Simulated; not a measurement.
# KCl: response to strain, part 2 of 2

Aim: deform KCl (zz strain of -3 %) and compute stress, forces and field gradients with LAPW, PAW and all-electron datasets made for the crystal.

DFT PBEsol; a database cell (COD). «Crystal datasets» are all-electron PAW datasets made for this crystal. Earlier steps stand in the parts before.

## (5) All-electron PAW on datasets made for the crystal

input.yaml reads:

```yaml
crystal:
  lattice:
    - [3.634, 0.0, 0.0]
    - [0.0, 3.634, 0.0]
    - [0.0, 0.0, 3.52498]
  atoms:
    - { symbol: K, position: [0.0, 0.0, 0.0] }
    - { symbol: Cl, position: [0.5, 0.5, 0.5] }
kpoints:
  mp_grid: { grid: [7, 7, 7] }
scf:
  occupations: { method: fermi_dirac, width: 0.02 }
hamiltonian:
  xc: pbesol
  pseudopotentials: { kind: all_electron, datasets: crystal }
output:
  forces: true
  stress: true
  eigenvalues: true
  efg: { contact_densities: true }
```

Launch:

```console
$ dft run input.yaml --threads 1 --pin off --max-ram 3072MiB --backend cpu --events-out ev --progress --plain --runs-dir out
```

The program printed:

```text
hamiltonian.pseudopotentials.datasets: crystal makes datasets for this crystal and solves the spheres of its atoms anew in each pass: cutoff 260.0 eV, the density's 1040.0 eV; for an error of 0.50 meV an atom under PBE, 1.0 meV for the cell; an energy difference from a run of another recipe may be off by several times the error for the cell, under r2SCAN by more, where some 0.1 meV an atom stays at smaller errors; Cl in spheres of 1.376 Å, 7 of its electrons in bands; K in spheres of 1.376 Å, 9 of its electrons in bands
Engine: dft
Pseudopotentials: kind: all_electron
Pseudopotential: K, paw, valence charge 9, recommended cutoff 260 eV (normal), Koelling and Harmon's equation, gaussian nucleus
Pseudopotential: Cl, paw, valence charge 7, recommended cutoff 260 eV (normal), Koelling and Harmon's equation, gaussian nucleus
Functional definition: PBEsol
  exchange = pbesol_x
  correlation = pbesol_c
Crystal: 2 atoms, lattice volume = 46.551 Å³
Basis set: ecut = 260 eV, 461 PW (Γ), exchange–correlation on 40×40×40 points (8 copies of the dense FFT grid, shifted against one another)
Bands: 12, of which v1, the nominal top of the filled ones, is band 8 counted from 1 (7 counted from 0)
Symmetry: 16 space group operations
Space group: P4/mmm (ITA 123), of the structure as read, at distance tolerance 3.6e-5 Å
k-points: 40 of 343
Non-local potential: K, projectors of the file, l = 0: 2, l = 1: 2, l = 2: 2
Non-local potential: Cl, projectors of the file, l = 0: 1, l = 1: 1
PAW form: soft (Blöchl's): semilocal exchange-correlation on the pseudo side does not see the compensation charge
PAW one-centre angular grid: K, 110 points (default); XC on its mesh's 1971 points in the sphere
PAW one-centre angular grid: Cl, 110 points (default); XC on its mesh's 1981 points in the sphere
Initial density: superposition of atomic densities (neutral atoms: chi_scale 0, normalization atom)
Initial wavefunctions: pseudopotential atomic-orbital guess
Functional: x = pbesol(κ = 0.804, μ = 0.12345679012345678), c = pbesol(β = 0.046)
iter 1 solved again at ethr=4.88e-3 eV; its pass at ethr=1.00e-1 eV (dr2=7.80e-1 eV) is discarded
SCF iter   1: F=—  HF=-28906.229531 eV  |F-HF|=—  |Δ(HF+E_count)|=         —  Δρ=2.61e-2  dr2=7.54e-1  ethr=4.88e-3  ⟨swp⟩=4.6  Hψ=2842  notcnv=0
preconditioner: auto → none  [insulator: Δε(μ)=6.153 eV  Ē_g=15.827 eV  σ=0.020 eV  W_gap=1.00  n_scr=6 (ndim 8)  ℏωp=20.4 eV  f_vac=0.000  D(μ)=0.00/eV (n_scr^D=0)  ε∞_Penn≈2.7]
iter 2 solved again at ethr=2.73e-4 eV; its pass at ethr=4.71e-3 eV (dr2=4.36e-2 eV) is discarded
SCF iter   2: F=—  HF=-28905.968315 eV  |F-HF|=—  |Δ(HF+E_count)|=   2.61e-1  Δρ=1.13e-2  dr2=4.36e-2  ethr=2.73e-4  ⟨swp⟩=3.0  Hψ=2587  notcnv=0  defer=16
SCF iter   3: F=—  HF=-28905.965232 eV  |F-HF|=—  |Δ(HF+E_count)|=   3.08e-3  Δρ=4.40e-3  dr2=7.77e-3  ethr=2.73e-4  ⟨swp⟩=2.4  Hψ=978  notcnv=0  defer=4
SCF iter   4: F=—  HF=-28905.966757 eV  |F-HF|=—  |Δ(HF+E_count)|=   1.52e-3  Δρ=1.12e-3  dr2=6.59e-4  ethr=4.86e-5  ⟨swp⟩=4.2  Hψ=1211  notcnv=0  defer=32
SCF iter   5: F=—  HF=-28905.967400 eV  |F-HF|=—  |Δ(HF+E_count)|=   6.43e-4  Δρ=2.69e-4  dr2=2.94e-5  ethr=4.12e-6  ⟨swp⟩=4.2  Hψ=1480  notcnv=0  defer=14
SCF iter   6: F=—  HF=-28905.967391 eV  |F-HF|=—  |Δ(HF+E_count)|=   9.31e-6  Δρ=4.82e-5  dr2=4.44e-7  ethr=1.84e-7  ⟨swp⟩=3.4  Hψ=1066  notcnv=0  defer=12
SCF iter   7: F=-28905.967391 eV  HF=-28905.967391 eV  |F-HF|=1.85e-8  |Δ(HF+E_count)|=   6.41e-7  Δρ=9.87e-6  dr2=2.25e-8  ethr=2.77e-9  ⟨swp⟩=3.4  Hψ=1047  notcnv=0  defer=9
SCF 1 converged in 7 iterations: F = -28905.967392 eV  dr2 = 2.25e-8
  Residual-converged pass: ⟨swp⟩=4.2  Hψ=1396  notcnv=0  max |occ|·‖R‖ = 4.8e-6 eV (tolerance 5.3e-6 eV)  dr2=2.18e-8  dr2_onsite=1.04e-8  max |Δocc| = 0.0e0
SCF converged after 7 iterations
Free energy (F): -28905.967392 eV
Harris-Foulkes:  -28905.967392 eV  (|F-HF|=1.85e-8)
Internal energy: -28905.967392 eV  (E = F + TS)
E sigma→0 (E₀):  -28905.967392 eV
Past the cutoff: the bands carry plane waves up to 1.75 times it, of which those up to 1.5 times it add -0.000179 eV an atom, each by itself; the spheres take 0.000032 eV an atom off the energy for waves past 1.75 times it
By the cutoff:   a pressure is off by up to 0.004 GPa (1.2 times the spheres' own share and the shells' term, over an atom's volume, and 0.004 GPa: a bound that held against runs at twice the plane waves)
Past the cutoffs: a stress includes 0.0009 GPa for waves and charges beyond them, in addition to the slope of what the spheres take
In the spheres:  the bands' charges fall short by 3.2e-7 e at most (sound up to 1e-3)
Fermi energy:    7.189703 eV
--- Per-component energies (eV) ---
  The terms above E_closure are by the made datasets' own strengths, without shells solved beside the bands.
--- Forces (eV/Å), atoms counted from 1 ---
  atom   1  K     -0.00000000     0.00000000     0.00000000
  atom   2  Cl     0.00000000    -0.00000000    -0.00000000
  max |Σ_I F_I| component: 4.73e-30 eV/Å
--- Stress (GPa, compression-positive) ---
        2.810350       0.000000      -0.000000
        0.000000       2.810350       0.000000
       -0.000000       0.000000       4.439863
  P = ⅓ Tr σ = 3.3535 GPa (33.535 kbar)
--- PAW observables at the nuclei: V_zz in 10²¹ V/m², potentials from the cell's mean, atoms counted from 1 ---
  atom   1  K  V_zz =    +0.417913   η = 0.0000   by run symmetry: allowed
            electrostatic potential = -2063.609381 V   contact ρ = 34705.993600 e/Å³
  atom   2  Cl V_zz =    -0.826921   η = 0.0000   by run symmetry: allowed
            electrostatic potential = -1773.903348 V   contact ρ = 24040.603534 e/Å³
--- Band table (eV; the first three rows and the last of 40) ---
  k-point 0: bands = ["-23.2480", "-8.5997", "-6.6616", "-6.6616", "-6.6209", "4.0712", "4.0712", "4.2772", "9.8864", "10.4448"]
  k-point 1: bands = ["-23.2376", "-8.6347", "-6.6473", "-6.6473", "-6.6103", "3.7158", "4.0609", "4.0609", "10.3899", "10.6530"]
  k-point 2: bands = ["-23.2141", "-8.7262", "-6.6148", "-6.6148", "-6.5605", "2.7176", "4.0354", "4.0354", "11.2536", "11.5152"]
  k-point 39: bands = ["-23.1279", "-7.9740", "-6.9916", "-6.9127", "-6.9118", "2.5408", "2.5958", "2.6613", "13.0652", "13.3984"]
```

It took 3.4 s on 1 thread of Arm Neoverse V2, shared host; peak memory 0.36 GiB.

Result: pressure 3.35 GPa; gap on the k mesh 5.42 eV (an odd mesh misses the zone boundary); Vzz K1 0.42 (η = 0.00), Cl2 -0.83 (η = 0.00) (10²¹ V/m²).

## (6) Stress and forces compared

Stress (GPa, compression positive):

| method | xx | yy | zz | yz | xz | xy |
| --- | --- | --- | --- | --- | --- | --- |
| LAPW | 2.81 | 2.81 | 4.44 | 0.00 | 0.00 | 0.00 |
| PAW | 2.81 | 2.81 | 4.44 | 0.00 | 0.00 | 0.00 |
| crystal datasets | 2.81 | 2.81 | 4.44 | 0.00 | 0.00 | 0.00 |

```
          method  pressure (GPa)  gap on the k mesh (eV)  Vzz K1 (10²¹ V/m²)  Vzz Cl2 (10²¹ V/m²)  SCF cycles, all passes
            LAPW            3.35                    5.42                   –                    –                       6
             PAW            3.36                    5.42                0.42                -0.83                       6
crystal datasets            3.35                    5.42                0.42                -0.83                       7
```

## (7) Results

What follows sums up all 2 parts.

| quantity | value |
| --- | --- |
| pressure | LAPW 3.35, PAW 3.36, crystal datasets 3.35 GPa |
| largest shear or deviatoric stress (LAPW) | 1.09 GPa |

The largest part of the stress beyond the pressure is 1.09 GPa in size, in the zz component; the atoms are carried along and not relaxed. No run of the undeformed cell stands beside it, so the pressure holds what the given cell had before the change. PAW: stress within 0.01 GPa of LAPW. Crystal datasets: stress within 0.01 GPa of LAPW.
